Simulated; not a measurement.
# Cs2NaScCl6: normal modes, part 2 of 4

The task, for Cs2NaScCl6: relax the cell and get the zone-centre phonons.

DFT PBEsol, scalar-relativistic, plane waves, PAW.

**3. The relaxation**

Edit input.yaml of step 2 so:

```diff
@@ -23,3 +23,3 @@
 scf:
-  occupations: { method: gaussian, width: 0.1 }
+  occupations: { method: gaussian, width: 0.02 }
 output:
@@ -28 +28,10 @@
   eigenvalues: true
+  write_density: true
+  write_potential: true
+  elf: true
+  volumetric_format: npy
+relax:
+  adjacent_minimum: "off"
+  f_tol: 0.005
+  max_steps: 80
+  cell: { stress_tol: 0.05 }
```

Run with:

```bash
dft run input.yaml --threads 2 --pin off --max-ram 5120MiB --backend cpu --events-out ev --progress --plain --runs-dir out
```

Log:

```text
Warning: RAYON_NUM_THREADS=2 ignored (pool sized by the plan → 2); use --threads N
Engine: dft, x86_64-unknown-linux-gnu
Pseudopotentials: kind: paw
Pseudopotential: Cs, paw, valence charge 9, recommended cutoff 420 eV (normal), Cs.paw
Pseudopotential: Na, paw, valence charge 9, recommended cutoff 420 eV (normal), Na.paw
Pseudopotential: Sc, paw, valence charge 11, recommended cutoff 420 eV (normal), Sc.paw
Pseudopotential: Cl, paw, valence charge 7, recommended cutoff 420 eV (normal), Cl.paw
Functional definition: PBEsol
  exchange = pbesol_x
  correlation = pbesol_c
Crystal: 10 atoms, lattice volume = 303.260 Å³
Basis set: ecut = 420 eV, 5961 PW (Γ), exchange–correlation on 108×108×108 points (8 copies of the dense FFT grid, shifted against one another)
Bands: 50, of which v1, the nominal top of the filled ones, is band 40 counted from 1 (39 counted from 0)
Symmetry: 48 space group operations
Space group: Fm-3m (ITA 225), of the structure as read, at distance tolerance 6.7e-5 Å
k-points: 8 of 64
Non-local potential: Cs, projectors of the file, l = 0: 3, l = 1: 2, l = 2: 2, l = 3: 2
Non-local potential: Na, projectors of the file, l = 0: 3, l = 1: 2, l = 2: 1
Non-local potential: Sc, projectors of the file, l = 0: 3, l = 1: 2, l = 2: 3, l = 3: 1
Non-local potential: Cl, projectors of the file, l = 0: 2, l = 1: 2, l = 2: 2
PAW form: soft (Blöchl's): semilocal exchange-correlation on the pseudo side does not see the compensation charge
PAW frozen core: Cs, regenerated for the run's functional, and the local potential with it (the file was generated under x = pbe(κ = 0.804, μ = 0.2195149727645171), c = pbe(β = 0.06672455060314922))
PAW frozen core: Na, regenerated for the run's functional, and the local potential with it (the file was generated under x = pbe(κ = 0.804, μ = 0.2195149727645171), c = pbe(β = 0.06672455060314922))
PAW frozen core: Sc, regenerated for the run's functional, and the local potential with it (the file was generated under x = pbe(κ = 0.804, μ = 0.2195149727645171), c = pbe(β = 0.06672455060314922))
PAW frozen core: Cl, regenerated for the run's functional, and the local potential with it (the file was generated under x = pbe(κ = 0.804, μ = 0.2195149727645171), c = pbe(β = 0.06672455060314922))
PAW one-centre angular grid: Cs, 194 points (default); XC on 64 Gauss nodes
PAW one-centre angular grid: Na, 110 points (default); XC on 64 Gauss nodes
PAW one-centre angular grid: Sc, 590 points (default); XC on 64 Gauss nodes
PAW one-centre angular grid: Cl, 110 points (default); XC on 64 Gauss nodes
Initial density: superposition of atomic densities (neutral atoms: chi_scale 0, normalization atom), corrected by the library's trained network
Initial wavefunctions: pseudopotential atomic-orbital guess
Functional: x = pbesol(κ = 0.804, μ = 0.12345679012345678), c = pbesol(β = 0.046)
SCF iter   1: F=—  HF=-21144.541043 eV  |F-HF|=—  |Δ(HF+E_count)|=         —  Δρ=3.32e-3  dr2=5.01e-2  ethr=1.77e-3  ⟨swp⟩=9.1  Hψ=1925  notcnv=0
preconditioner: auto → Resta (q_TF=auto, 2.185 Å⁻¹)  ε∞=3.6  [insulator: Δε(μ)=3.789 eV  Ē_g=10.212 eV  σ=0.020 eV  W_gap=1.00  n_scr=58 (ndim 8)  ℏωp=16.5 eV  f_vac=0.034  D(μ)=0.00/eV (n_scr^D=0)  ε∞_Penn≈3.6]
SCF iter   2: F=—  HF=-21144.527480 eV  |F-HF|=—  |Δ(HF+E_count)|=   1.36e-2  Δρ=1.27e-3  dr2=5.92e-3  ethr=6.26e-5  ⟨swp⟩=2.2  Hψ=653  notcnv=0  defer=37
SCF iter   3: F=—  HF=-21144.526581 eV  |F-HF|=—  |Δ(HF+E_count)|=   8.98e-4  Δρ=4.68e-4  dr2=7.80e-4  ethr=7.40e-6  ⟨swp⟩=2.0  Hψ=717  notcnv=0  defer=37
SCF iter   4: F=—  HF=-21144.526669 eV  |F-HF|=—  |Δ(HF+E_count)|=   8.81e-5  Δρ=1.71e-4  dr2=8.39e-5  ethr=9.74e-7  ⟨swp⟩=2.8  Hψ=526  notcnv=0  defer=37
SCF iter   5: F=—  HF=-21144.526670 eV  |F-HF|=—  |Δ(HF+E_count)|=   1.12e-6  Δρ=2.73e-5  dr2=2.16e-6  ethr=1.05e-7  ⟨swp⟩=2.0  Hψ=537  notcnv=0  defer=37
SCF iter   6: F=—  HF=-21144.526676 eV  |F-HF|=—  |Δ(HF+E_count)|=   5.15e-6  Δρ=9.36e-6  dr2=2.36e-7  ethr=2.70e-9  ⟨swp⟩=2.0  Hψ=683  notcnv=0  defer=37
SCF iter   7: F=-21144.526676 eV  HF=-21144.526676 eV  |F-HF|=2.96e-8  |Δ(HF+E_count)|=   2.60e-7  Δρ=2.05e-6  dr2=2.26e-8  ethr=1.25e-10  ⟨swp⟩=15.5  Hψ=3008  notcnv=0
SCF 1 converged in 7 iterations: F = -21144.526676 eV  dr2 = 2.26e-8
relax step   1: F+E_penalty+E_count = -21144.52667582 eV  Δ(F+E_penalty+E_count) = +0.000e0 eV  max|allowed force component| = 1.632e-1 eV/Å  Δτ_max = 0.0000 Å  P = -1.555 GPa  Ω = 303.260 Å³  (7 SCF iters, dr2 threshold 1.00e-7 eV, accepted)
Crystal: 10 atoms, lattice volume = 291.115 Å³
Basis set: ecut = 420 eV, 5769 PW (Γ), exchange–correlation on 108×108×108 points (8 copies of the dense FFT grid, shifted against one another)
Initial density: handed on by an earlier stage of this run
Initial wavefunctions: those handed on with the density
iter 1 solved again at ethr=3.28e-5 eV; its pass at ethr=3.10e-3 eV (dr2=2.62e-2 eV) is discarded
SCF iter   1: F=—  HF=-21144.612952 eV  |F-HF|=—  |Δ(HF+E_count)|=         —  Δρ=1.94e-3  dr2=2.68e-2  ethr=3.28e-5  ⟨swp⟩=3.0  Hψ=2129  notcnv=0
preconditioner: auto → Resta (q_TF=auto, 2.200 Å⁻¹)  ε∞=3.6  [insulator: Δε(μ)=3.849 eV  Ē_g=10.364 eV  σ=0.020 eV  W_gap=1.00  n_scr=58 (ndim 8)  ℏωp=16.9 eV  f_vac=0.023  D(μ)=0.00/eV (n_scr^D=0)  ε∞_Penn≈3.6]
SCF iter   2: F=—  HF=-21144.606442 eV  |F-HF|=—  |Δ(HF+E_count)|=   6.51e-3  Δρ=7.16e-4  dr2=1.90e-3  ethr=3.28e-5  ⟨swp⟩=3.0  Hψ=824  notcnv=0
SCF iter   3: F=—  HF=-21144.605921 eV  |F-HF|=—  |Δ(HF+E_count)|=   5.21e-4  Δρ=3.73e-4  dr2=6.64e-4  ethr=2.37e-6  ⟨swp⟩=2.0  Hψ=441  notcnv=0
SCF iter   4: F=—  HF=-21144.605609 eV  |F-HF|=—  |Δ(HF+E_count)|=   3.12e-4  Δρ=7.08e-5  dr2=1.58e-5  ethr=8.31e-7  ⟨swp⟩=2.2  Hψ=621  notcnv=0
SCF iter   5: F=—  HF=-21144.605616 eV  |F-HF|=—  |Δ(HF+E_count)|=   6.62e-6  Δρ=2.54e-5  dr2=1.37e-6  ethr=1.97e-8  ⟨swp⟩=2.0  Hψ=686  notcnv=0
SCF iter   6: F=-21144.605617 eV  HF=-21144.605617 eV  |F-HF|=1.04e-7  |Δ(HF+E_count)|=   1.46e-6  Δρ=4.82e-6  dr2=8.13e-8  ethr=1.25e-9  ⟨swp⟩=12.1  Hψ=3056  notcnv=0
SCF 2 converged in 6 iterations: F = -21144.605617 eV  dr2 = 8.13e-8
relax step   2: F+E_penalty+E_count = -21144.60561719 eV  Δ(F+E_penalty+E_count) = -7.894e-2 eV  max|allowed force component| = 7.848e-2 eV/Å  Δτ_max = 0.0025 Å  P = -0.462 GPa  Ω = 291.115 Å³  energy of the carried Pulay correction = +1.478e-4 eV  (6 SCF iters, dr2 threshold 1.00e-6 eV, accepted)
Crystal: 10 atoms, lattice volume = 279.161 Å³
Basis set: ecut = 420 eV, 5577 PW (Γ), exchange–correlation on 108×108×108 points (8 copies of the dense FFT grid, shifted against one another)
iter 1 solved again at ethr=1.40e-5 eV; its pass at ethr=3.10e-3 eV (dr2=1.12e-2 eV) is discarded
SCF iter   1: F=—  HF=-21144.623349 eV  |F-HF|=—  |Δ(HF+E_count)|=         —  Δρ=1.69e-3  dr2=1.16e-2  ethr=1.40e-5  ⟨swp⟩=3.5  Hψ=2144  notcnv=0
preconditioner: auto → Resta (q_TF=auto, 2.215 Å⁻¹)  ε∞=3.7  [insulator: Δε(μ)=3.895 eV  Ē_g=10.466 eV  σ=0.020 eV  W_gap=1.00  n_scr=58 (ndim 8)  ℏωp=17.2 eV  f_vac=0.019  D(μ)=0.00/eV (n_scr^D=0)  ε∞_Penn≈3.7]
SCF iter   2: F=—  HF=-21144.620163 eV  |F-HF|=—  |Δ(HF+E_count)|=   3.19e-3  Δρ=7.70e-4  dr2=1.97e-3  ethr=1.40e-5  ⟨swp⟩=2.0  Hψ=604  notcnv=0
SCF iter   3: F=—  HF=-21144.619561 eV  |F-HF|=—  |Δ(HF+E_count)|=   6.03e-4  Δρ=3.48e-4  dr2=4.71e-4  ethr=2.46e-6  ⟨swp⟩=3.0  Hψ=725  notcnv=0
SCF iter   4: F=—  HF=-21144.619321 eV  |F-HF|=—  |Δ(HF+E_count)|=   2.40e-4  Δρ=8.25e-5  dr2=2.92e-5  ethr=5.89e-7  ⟨swp⟩=2.4  Hψ=632  notcnv=0
SCF iter   5: F=—  HF=-21144.619322 eV  |F-HF|=—  |Δ(HF+E_count)|=   1.94e-6  Δρ=2.70e-5  dr2=1.48e-6  ethr=3.65e-8  ⟨swp⟩=2.0  Hψ=665  notcnv=0
SCF iter   6: F=-21144.619324 eV  HF=-21144.619324 eV  |F-HF|=3.20e-8  |Δ(HF+E_count)|=   1.31e-6  Δρ=6.89e-6  dr2=8.41e-8  ethr=6.68e-10  ⟨swp⟩=12.8  Hψ=3043  notcnv=0
SCF 3 converged in 6 iterations: F = -21144.619324 eV  dr2 = 8.41e-8
relax step   3: F+E_penalty+E_count = -21144.61932382 eV  Δ(F+E_penalty+E_count) = -1.371e-2 eV  max|allowed force component| = 7.720e-2 eV/Å  Δτ_max = 0.0363 Å  P = +0.156 GPa  Ω = 279.161 Å³  energy of the carried Pulay correction = +2.994e-4 eV  (6 SCF iters, dr2 threshold 5.35e-7 eV, accepted)
Crystal: 10 atoms, lattice volume = 282.927 Å³
iter 1 solved again at ethr=1.55e-6 eV; its pass at ethr=3.10e-3 eV (dr2=1.24e-3 eV) is discarded
SCF iter   1: F=—  HF=-21144.624364 eV  |F-HF|=—  |Δ(HF+E_count)|=         —  Δρ=5.70e-4  dr2=1.12e-3  ethr=1.55e-6  ⟨swp⟩=3.2  Hψ=1826  notcnv=0
preconditioner: auto → Resta (q_TF=auto, 2.210 Å⁻¹)  ε∞=3.7  [insulator: Δε(μ)=3.976 eV  Ē_g=10.480 eV  σ=0.020 eV  W_gap=1.00  n_scr=58 (ndim 8)  ℏωp=17.1 eV  f_vac=0.022  D(μ)=0.00/eV (n_scr^D=0)  ε∞_Penn≈3.7]
SCF iter   2: F=—  HF=-21144.624044 eV  |F-HF|=—  |Δ(HF+E_count)|=   3.20e-4  Δρ=2.71e-4  dr2=2.26e-4  ethr=1.40e-6  ⟨swp⟩=2.0  Hψ=523  notcnv=0
SCF iter   3: F=—  HF=-21144.623898 eV  |F-HF|=—  |Δ(HF+E_count)|=   1.46e-4  Δρ=1.04e-4  dr2=4.10e-5  ethr=2.83e-7  ⟨swp⟩=2.2  Hψ=716  notcnv=0
SCF iter   4: F=—  HF=-21144.623886 eV  |F-HF|=—  |Δ(HF+E_count)|=   1.27e-5  Δρ=2.98e-5  dr2=4.17e-6  ethr=5.13e-8  ⟨swp⟩=2.1  Hψ=671  notcnv=0
SCF iter   5: F=-21144.623886 eV  HF=-21144.623885 eV  |F-HF|=1.28e-7  |Δ(HF+E_count)|=   8.56e-8  Δρ=9.68e-6  dr2=2.03e-7  ethr=4.66e-10  ⟨swp⟩=10.5  Hψ=3152  notcnv=0
SCF 4 converged in 5 iterations: F = -21144.623886 eV  dr2 = 2.03e-7
relax step   4: F+E_penalty+E_count = -21144.62388560 eV  Δ(F+E_penalty+E_count) = -4.562e-3 eV  max|allowed force component| = 4.614e-3 eV/Å  Δτ_max = 0.0143 Å  P = -0.015 GPa  Ω = 282.927 Å³  energy of the carried Pulay correction = +2.510e-4 eV  (5 SCF iters, dr2 threshold 3.72e-7 eV, accepted)
Basis set: ecut = 420 eV, 5577 PW (Γ), exchange–correlation on 100×100×100 points (8 copies of the dense FFT grid, shifted against one another)
Initial wavefunctions: pseudopotential atomic-orbital guess (no wavefunctions were taken with the density)
iter 1 solved again at ethr=4.12e-7 eV; its pass at ethr=3.10e-3 eV (dr2=3.29e-4 eV) is discarded
SCF iter   1: F=—  HF=-21144.623665 eV  |F-HF|=—  |Δ(HF+E_count)|=         —  Δρ=2.67e-5  dr2=4.33e-7  ethr=4.12e-7  ⟨swp⟩=3.8  Hψ=2823  notcnv=0
eigensolver tolerance schedule: the retry pair's looser diagonalisation over-reported the residual by 759.38 of it (diagonalisation noise at 0.11 of the residual, at the tolerance the schedule requests for it); recorded, not acted on — ethr = c·dr2/N_el stays at c = 1.0e-1
preconditioner: auto → Resta (q_TF=auto, 2.210 Å⁻¹)  ε∞=3.7  [insulator: Δε(μ)=3.968 eV  Ē_g=10.477 eV  σ=0.020 eV  W_gap=1.00  n_scr=58 (ndim 8)  ℏωp=17.1 eV  f_vac=0.022  D(μ)=0.00/eV (n_scr^D=0)  ε∞_Penn≈3.7]
SCF iter   2: F=—  HF=-21144.623617 eV  |F-HF|=—  |Δ(HF+E_count)|=   4.79e-5  Δρ=1.36e-5  dr2=1.20e-7  ethr=5.41e-10  ⟨swp⟩=2.4  Hψ=722  notcnv=0
SCF iter   3: F=—  HF=-21144.623617 eV  |F-HF|=—  |Δ(HF+E_count)|=   1.66e-7  Δρ=2.10e-6  dr2=7.29e-9  ethr=1.50e-10  ⟨swp⟩=2.9  Hψ=663  notcnv=0
SCF iter   4: F=—  HF=-21144.623617 eV  |F-HF|=—  |Δ(HF+E_count)|=   8.82e-9  Δρ=5.37e-7  dr2=6.55e-10  ethr=9.11e-12  ⟨swp⟩=2.0  Hψ=670  notcnv=0
SCF iter   5: F=—  HF=-21144.623617 eV  |F-HF|=—  |Δ(HF+E_count)|=   1.16e-9  Δρ=1.60e-7  dr2=1.21e-10  ethr=1.00e-12  ⟨swp⟩=8.6  Hψ=2140  notcnv=0
SCF iter   6: F=-21144.623617 eV  HF=-21144.623617 eV  |F-HF|=1.09e-11  |Δ(HF+E_count)|=  1.09e-11  Δρ=5.73e-8  dr2=1.06e-11  ethr=1.00e-12  ⟨swp⟩=5.8  Hψ=1699  notcnv=0
SCF 5 converged in 6 iterations: F = -21144.623617 eV  dr2 = 1.06e-11
relax step   5: F+E_penalty+E_count = -21144.62361707 eV  Δ(F+E_penalty+E_count) = +2.685e-4 eV  max|allowed force component| = 4.652e-3 eV/Å  Δτ_max = 0.0000 Å  P = -0.015 GPa  Ω = 282.927 Å³  stress off target by 1.48e-2 GPa  SCF on the basis re-selected at this cell (its energy is not comparable with the rows above)  (6 SCF iters)
basis re-selected at this cell: Δ(F+E_penalty+E_count) = +2.685e-4 eV, ΔP = +0.000 GPa vs the last step (what re-selecting the basis moved, of the pressure what is left beyond the Pulay correction that the steps carried, after the strain that the cell walked since its last selection, with what the two solves' SCF thresholds leave and, on support functions, any second-order correction that the steps lacked; it is no measure of the basis error at this ecutwfc). The dense FFT grid was sized anew with the basis: this SCF ran on 50×50×50 points, the steps before it on 54×54×54, so part of this shift can come from that change (see relax.cell in the input reference). This SCF's stress stands 1.48e-2 GPa from its target on what of the cell is left free (relax.cell.stress_tol is 5.00e-2 GPa) and its largest allowed force component is 4.65e-3 eV/Å (relax.f_tol is 5.00e-3 eV/Å): within both
SCF converged after 6 iterations
Free energy (F): -21144.623617 eV
Harris-Foulkes:  -21144.623617 eV  (|F-HF|=1.09e-11)
Internal energy: -21144.623617 eV  (E = F + TS)
E sigma→0 (E₀):  -21144.623617 eV
Fermi energy:    4.484430 eV
--- Per-component energies (eV) ---
  E_band       = -619.881994
  E_kinetic    = 1635.372108
  E_local      = -4574.970379  (includes V_loc(G=0)·N_el)
  E_nonlocal   = 431.743290
  E_hartree    = 1615.769966
  E_xc         = -1126.669880
  E_vxc        = -1163.595679  (∫ρ·V_xc dr)
  E_paw        = -15001.989017  (= ΣΔE_a)
  E_vpaw       = -179.971793  (= ΣTr[D̂ρ^β])
  E_aug_tail   = 0.000567  (compensation charges beyond the density's cutoff)
  E_ewald      = -4124.822904
  E_core_change = 0.942632  (= ΣΔE_core)
  E_smearing   = -0.000000  (= −TS)
  E_closure    = 0.000000  (closes the sum)
  Σ components = -21144.623617   (vs F -21144.623617, Δ=0.00e0)
--- Forces (eV/Å), atoms counted from 1 ---
  atom   1  Cs     0.00000000    -0.00000000    -0.00000000
  atom   2  Cs    -0.00000000     0.00000000     0.00000000
  atom   3  Na     0.00000000    -0.00000000    -0.00000000
  atom   4  Sc    -0.00000000     0.00000000     0.00000000
  atom   5  Cl     0.00465189     0.00000000     0.00000000
  atom   6  Cl     0.00000000     0.00000000     0.00465189
  atom   7  Cl    -0.00465189    -0.00000000     0.00000000
  atom   8  Cl     0.00000000     0.00465189     0.00000000
  atom   9  Cl    -0.00000000    -0.00465189     0.00000000
  atom  10  Cl     0.00000000     0.00000000    -0.00465189
  max |Σ_I F_I| component: 9.54e-18 eV/Å
--- Stress (GPa, compression-positive) ---
       -0.014781      -0.000000      -0.000000
       -0.000000      -0.014781      -0.000000
       -0.000000       0.000000      -0.014781
  P = ⅓ Tr σ = -0.0148 GPa (-0.148 kbar)
--- Band table (eV; the first three rows and the last of 8) ---
  k-point 0: bands = ["-46.4798", "-45.3431", "-24.0640", "-24.0640", "-24.0640", "-18.5738", "-18.5738", "-18.5738", "-16.3123", "-16.2913", "-10.6870", "-10.1990", "-10.1990", "-10.1990", "-10.1496", "-10.1496", "-3.3515", "-3.3515", "-3.3515", "-3.1863", "-3.1863", "-3.1863", "-0.6939", "0.5810", "0.5810", "0.5810", "0.8758", "0.8758", "0.8822", "0.8822", "0.8822", "1.8425", "1.8425", "1.8425", "2.2770", "2.2770", "2.2770", "2.5007", "2.5007", "2.5007", "6.4758", "6.4758", "6.4758", "8.1150", "8.3535", "8.3535", "8.7744", "8.7744", "9.3601", "9.3601"]
  k-point 1: bands = ["-46.4798", "-45.3431", "-24.0641", "-24.0640", "-24.0640", "-18.5738", "-18.5738", "-18.5738", "-16.3085", "-16.2937", "-10.6511", "-10.2594", "-10.1967", "-10.1967", "-10.1548", "-10.1548", "-3.3034", "-3.3034", "-3.2390", "-3.1839", "-3.1839", "-3.1269", "-0.5029", "0.3866", "0.5857", "0.5857", "0.7572", "0.8985", "0.8985", "0.9294", "0.9294", "1.6931", "1.6931", "1.8450", "1.9162", "2.2235", "2.2235", "2.3519", "2.3519", "2.4094", "6.5279", "6.5635", "6.5635", "8.2259", "8.2259", "8.7135", "9.2010", "9.2010", "9.5642", "9.8700"]
  k-point 2: bands = ["-46.4798", "-45.3431", "-24.0641", "-24.0640", "-24.0640", "-18.5738", "-18.5738", "-18.5738", "-16.3004", "-16.3004", "-10.6000", "-10.3350", "-10.1937", "-10.1937", "-10.1608", "-10.1608", "-3.2261", "-3.2261", "-3.2098", "-3.2098", "-3.0960", "-3.0870", "-0.2321", "0.1460", "0.5960", "0.5960", "0.7026", "0.9486", "0.9486", "0.9575", "0.9575", "1.3350", "1.5400", "1.5400", "2.0367", "2.1760", "2.1760", "2.2006", "2.2006", "2.2715", "6.5707", "6.6360", "6.6360", "8.1465", "8.1465", "9.5124", "9.6436", "10.0296", "10.0296", "10.0518"]
  k-point 7: bands = ["-46.4798", "-45.3431", "-24.0641", "-24.0641", "-24.0640", "-18.5738", "-18.5738", "-18.5738", "-16.2999", "-16.2999", "-10.5829", "-10.3353", "-10.2083", "-10.2083", "-10.1744", "-10.1533", "-3.1704", "-3.1704", "-3.1658", "-3.1541", "-3.1078", "-3.0972", "-0.0536", "0.0958", "0.6184", "0.6184", "0.7014", "0.7432", "0.7432", "0.8975", "1.0249", "1.6375", "1.6375", "1.7758", "1.7859", "1.7859", "1.8862", "1.9671", "2.2573", "2.2573", "6.6255", "6.6255", "6.7905", "7.7297", "8.2014", "10.3494", "10.3494", "10.4823", "10.4823", "10.5876"]
--- Relaxed structure (4 steps of the walk, 4 accepted, 1 SCFs on fresh bases) ---
  F+E_penalty+E_count = -21144.62361707 eV   max|allowed force component| = 4.652e-3 eV/Å   (the final SCF, on the basis selected at the relaxed cell)
  cell:  # Å, volume = 282.9265 Å³
    - [7.316635778486011e-34, 5.210521925575412, 5.210521925575412]
    - [5.210521925575412, -8.152595252632943e-34, 5.210521925575412]
    - [5.210521925575412, 5.210521925575412, -7.71471171855598e-34]
  atoms:
    - { symbol: Cs, position: [0.75, 0.75, 0.75] }
    - { symbol: Cs, position: [0.25, 0.25, 0.25] }
    - { symbol: Na, position: [0.5, 0.5, 0.5] }
    - { symbol: Sc, position: [1.6672304105134594e-19, 1.5859020978054905e-19, -2.561841850301171e-19] }
    - { symbol: Cl, position: [0.7629001779785922, 0.23709982202140778, 0.23709982202140778] }
    - { symbol: Cl, position: [0.2370998220214078, 0.2370998220214078, 0.7629001779785922] }
    - { symbol: Cl, position: [0.237099822021408, 0.762900177978592, 0.762900177978592] }
    - { symbol: Cl, position: [0.23709982202140778, 0.7629001779785922, 0.23709982202140778] }
    - { symbol: Cl, position: [0.762900177978592, 0.237099822021408, 0.762900177978592] }
    - { symbol: Cl, position: [0.762900177978592, 0.762900177978592, 0.237099822021408] }
```

It took 20 s on 2 threads of Intel Xeon Platinum 8488C (Sapphire Rapids), shared host; peak memory 0.81 GiB.

Relaxation path:

| step | energy from step 1 (eV/cell) | largest force component (eV/Å) | pressure (GPa) | volume (Å³) |
| --- | --- | --- | --- | --- |
| 1 | 0.0000 | 0.1632 | -1.55 | 303.26 |
| 2 | -0.0789 | 0.0785 | -0.46 | 291.11 |
| 3 | -0.0926 | 0.0772 | 0.16 | 279.16 |
| 4 | -0.0972 | 0.0046 | -0.02 | 282.93 |
| 5 | -0.0969 | 0.0047 | -0.01 | 282.93 |

Step 1 is the start. Step 5 repeats the geometry before it on a plane-wave basis chosen anew for that cell, so its energy need not be comparable with the rows above.

Lengths and angles in the start's conventional setting:

|  | before | after | change |
| --- | --- | --- | --- |
| a (Å) | 10.665 | 10.421 | -2.3 % |
| b (Å) | 10.665 | 10.421 | -2.3 % |
| c (Å) | 10.665 | 10.421 | -2.3 % |
| volume (Å³/atom) | 30.33 | 28.29 | -6.7 % |
| shortest distance (Å) | 2.509 | 2.471 | -1.5 % |
| space group (0.01 Å) | Fm-3m | Fm-3m | same |

Forces and stress were held to the start's 48 operations: a distortion of lower symmetry was not tested.

Axes a, b and c in the maps are those of this run's conventional cell (a, b, c = 10.421, 10.421, 10.421 Å).

Density in a lattice plane of the grid's cell (edges 10.42 and 10.42 Å, at 0.000 of the third edge), which holds Na and Sc and Cl.

Values in e/Å³, 12 rows by 12 columns:
```
 0.92  0.14  0.36  0.85  0.17  0.04  0.25  0.04  0.17  0.86  0.36  0.14
 1.39  0.36  0.04  0.04  0.03  0.17  0.56  0.17  0.03  0.04  0.04  0.36
 0.06  0.85  0.04  0.01  0.04  0.85  0.06  0.86  0.04  0.01  0.04  0.86
 0.56  0.17  0.03  0.04  0.04  0.36  1.39  0.36  0.04  0.04  0.03  0.17
 0.25  0.04  0.17  0.85  0.36  0.14  0.92  0.14  0.36  0.86  0.17  0.04
18.91  0.25  0.56  0.06  1.39  0.92  7.31  0.92  1.39  0.06  0.56  0.25
 0.25  0.04  0.17  0.86  0.36  0.14  0.92  0.14  0.36  0.85  0.17  0.04
 0.56  0.17  0.03  0.04  0.04  0.36  1.39  0.36  0.04  0.04  0.03  0.17
 0.06  0.86  0.04  0.01  0.04  0.86  0.06  0.85  0.04  0.01  0.04  0.85
 1.39  0.36  0.04  0.04  0.03  0.17  0.56  0.17  0.03  0.04  0.04  0.36
 0.92  0.14  0.36  0.86  0.17  0.04  0.25  0.04  0.17  0.85  0.36  0.14
 7.31  0.92  1.39  0.06  0.56  0.25 18.91  0.25  0.56  0.06  1.39  0.92
```
Columns run along the first of these edges and rows up along the second, over one cell in 12 and 12 even steps from the bottom left corner. Atoms in the plane (fractional): Na at (0.00, 0.50), Na at (0.50, 0.00), Sc at (0.00, 0.00), Sc at (0.50, 0.50), Cl at (0.24, 0.00), Cl at (0.74, 0.50), Cl at (0.00, 0.24), Cl at (0.50, 0.74), Cl at (0.26, 0.50), Cl at (0.76, 0.00), Cl at (0.00, 0.76), Cl at (0.50, 0.26).

ELF in the same plane.

Ten even steps from '0' (0.00) to '9' (0.87):
```
871599998206660289999527
210169985000000058996101
996102420047874002420169
799600000599999500000699
389720002798389720002798
999500000699799600000599
874002420169996102420047
000058996101210169985000
660289999517872599998206
162299359547074595399226
660289999527871599998206
000058996101210169985000
874002420169996102420047
999500000699799600000599
389720002798389720002798
799600000599999500000699
996102420047874002420169
210169985000000058996101
872599998206660289999517
074595399226162299359547
```
Columns run along the first of these edges and rows up along the second, over one cell in 24 and 20 even steps from the bottom left corner. Atoms in the plane (fractional): Na at (0.00, 0.50), Na at (0.50, 0.00), Sc at (0.00, 0.00), Sc at (0.50, 0.50), Cl at (0.24, 0.00), Cl at (0.74, 0.50), Cl at (0.00, 0.24), Cl at (0.50, 0.74), Cl at (0.26, 0.50), Cl at (0.76, 0.00), Cl at (0.00, 0.76), Cl at (0.50, 0.26).

Both are smooth fields of the valence electrons: close to the nuclei they are not physical.

Outside the cores ELF peaks at 0.88 in the shell around Cl, 0.8 Å from Cl.

[end of part 2 of 4]
